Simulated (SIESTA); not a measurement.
# CoMo: equation of state with PBE

The system is CoMo.

```
Mo Co
1.0
     2.69493    0.00000    0.00000
    -1.34746    2.33388    0.00000
     0.00000    0.00000    4.18362
Mo Co
1 1
Direct
  0.33333 0.66667 0.00000
  0.66667 0.33333 0.50000
```

The cell comes from a database or a generator and needn't be the stable form of this composition.

```json
{
  "Program": "SIESTA 5.4.2",
  "Task": "equation of state",
  "Functional": "PBE",
  "Potentials or basis": "PseudoDojo 0.4 standard (PBE files)",
  "Basis": "DZP (energy shift 0.003 Ry; two zetas on semicore shells)",
  "Grid cutoff": "800 Ry",
  "Energy shift": "0.003 Ry",
  "k mesh": "11 × 11 × 7",
  "Occupations": "fermi-dirac, width 0.05 eV",
  "Spin": "collinear spin, ferromagnetic start",
  "Starting moments": "[1.0, 2.0] μB"
}
```

```json
{"Equilibrium volume": "13.37 Å³/atom", "Bulk modulus at fixed shape and positions": "253 GPa", "Pressure derivative of the bulk modulus": "3.1 (rough: it moves with the points fitted)"}
```

Energy against volume, from the lowest point:
| volume (Å³/atom) | energy (meV/atom) |
| --- | --- |
| 12.367 | 65.28 |
| 12.630 | 34.34 |
| 12.894 | 13.63 |
| 13.157 | 2.47 |
| 13.420 | 0.00 |

All runs of the series together: 33 min on 1 thread of AMD EPYC 7R43 64-Core Processor (Zen 3), with other jobs on the host.

Caveat: short orbitals over semicore shells can move pressures by several GPa; the cell was scaled at fixed shape and fractional positions, which overstates the stiffness of a crystal with free parameters, most of all of layers and chains; the basis of atomic orbitals isn't converged, which shifts pressures, moduli and gaps.
